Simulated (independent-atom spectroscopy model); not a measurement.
**Characterising Ti4Al2CN on paper**

What would one expect for Ti4Al2CN? Wanted: its core-loss edges and its X-ray refractive index.

Method: independent atoms, textbook formulas over atomic cross sections; no chemical shifts or fine structure; level and line energies, yields and scattering factors come from tables; computed with independent-atom spectroscopy model, version 2.

### 1 The sample

| Item | Value |
| --- | --- |
| formula | Ti4Al2CN |
| density | 4.137 g/cm³ (from a DFT-relaxed cell) |
| molar mass | 271.45 g/mol |
| atoms per volume | 73.4 per nm³ |

| element | atoms (%) | mass (%) |
| --- | --- | --- |
| Ti | 50.0 | 70.5 |
| Al | 25.0 | 19.9 |
| C | 12.5 | 4.4 |
| N | 12.5 | 5.2 |

### 2 Energy-loss signals

Model: core-loss signal of a thin specimen = atoms x partial cross section (first Born, Dirac-Hartree-Slater continuum), each subshell from its own tabulated edge; single scattering, no white lines; K, p, d and f edges from 35 to 3200 eV, the lower partner alone where a pair is split widely.

The inputs of this calculation:

```json
{
  "elements": ["Ti", "Al", "C", "N"],
  "counts": [4, 2, 1, 1],
  "density": 4.137,
  "beam_energy": 200,
  "collection_angle": 10,
  "window": 100
}
```

Units: density in g/cm³, beam_energy in keV, collection_angle in mrad, window in eV.

The script writes no log. Its result record:

```text
{
  "status": "converged",
  "edge_element": ["Al", "C", "N", "Ti", "Al"],
  "edge_name": ["L23", "K", "K", "L23", "K"],
  "edge_energy [eV]": [72.5, 284.2, 401.6, 453.8, 1559.0],
  "edge_cross_section [b]": [120390.0, 4843.4, 2444.9, 6216.9, 88.54],
  "edge_signal [% of strongest]": [100.0, 2.0116, 1.0154, 10.328, 0.073545]
}
```

Spectrum (EELS), without widths or background.

```
Al L23 72.50       100 ################################
   C K 284.2      2.01 ################
   N K 401.6      1.02 #############
Ti L23 453.8      10.3 #######################
   Al K 1559    0.0735 ###
```
(bars on a logarithmic scale, % of the strongest)

### 3 X-ray refractive index

Model: refractive index n = 1 - delta + i beta from Henke atomic scattering factors, independent atoms (rough under about 100 eV); 1/e length of the intensity, critical angle sqrt(2 delta) where beta is under 0.3 delta.

The inputs of this calculation:

```json
{
  "elements": ["Ti", "Al", "C", "N"],
  "counts": [4, 2, 1, 1],
  "density": 4.137,
  "photon_energy": [294.0, 392.4, 929.7, 1486.7, 1740.0, 3830.0, 5414.7, 10000.0, 12398.4, 13400.0]
}
```

Units: density in g/cm³, photon_energy in eV.

The script writes no log. Its result record:

```text
{
  "status": "converged",
  "delta": [0.0055013, 0.0027595, 0.00088626, 0.00034344, 0.00025702, 5.2679e-05, 2.6098e-05, 8.1533e-06, 5.2997e-06, 4.5337e-06],
  "beta": [0.0018324, 0.00072204, 0.00024145, 4.5981e-05, 3.9693e-05, 2.1703e-06, 3.3039e-06, 3.4359e-07, 1.5073e-07, 1.1162e-07],
  "attenuation_length [um]": [0.18314, 0.34823, 0.43953, 1.4433, 1.4286, 11.87, 5.515, 28.715, 52.796, 65.965],
  "critical_angle [deg]": ["-", 4.2565, 2.4122, 1.5016, 1.299, 0.5881, 0.41395, 0.23137, 0.18654, 0.17253],
  "electron_density [1/A^3]": 1.1651
}
```

The same by photon energy:

| energy (eV) | λ (nm) | δ | β | β/δ | 1/e length (μm) |
| --- | --- | --- | --- | --- | --- |
| 294.00 | 4.217 | 0.00550 | 0.00183 | 0.33 | 0.183 |
| 392.40 | 3.160 | 0.00276 | 7.22e-04 | 0.26 | 0.348 |
| 929.70 | 1.334 | 8.86e-04 | 2.41e-04 | 0.27 | 0.440 |
| 1486.7 | 0.8340 | 3.43e-04 | 4.60e-05 | 0.13 | 1.44 |
| 1740.0 | 0.7126 | 2.57e-04 | 3.97e-05 | 0.15 | 1.43 |
| 3830.0 | 0.3237 | 5.27e-05 | 2.17e-06 | 0.041 | 11.9 |
| 5414.7 | 0.2290 | 2.61e-05 | 3.30e-06 | 0.13 | 5.52 |
| 10000 | 0.1240 | 8.15e-06 | 3.44e-07 | 0.042 | 28.7 |
| 12398 | 0.1000 | 5.30e-06 | 1.51e-07 | 0.028 | 52.8 |
| 13400 | 0.09253 | 4.53e-06 | 1.12e-07 | 0.025 | 66.0 |

### 4 Results

| quantity | value |
| --- | --- |
| strongest loss edge | Al L23, 72.50 eV |
| δ, β at 13400 eV | 4.53e-06, 1.12e-07 |
| 1/e length at 13400 eV | 66.0 μm |
| critical angle there | 0.173° |

In the loss spectrum the strongest is Al L23 at 72.50 eV; Al gives 88 % of the summed signal with 25 % of the atoms. β rises between 3830 and 5415 eV, so an absorption edge lies between them. These are estimates from free-atom data; close to edges a real sample differs.
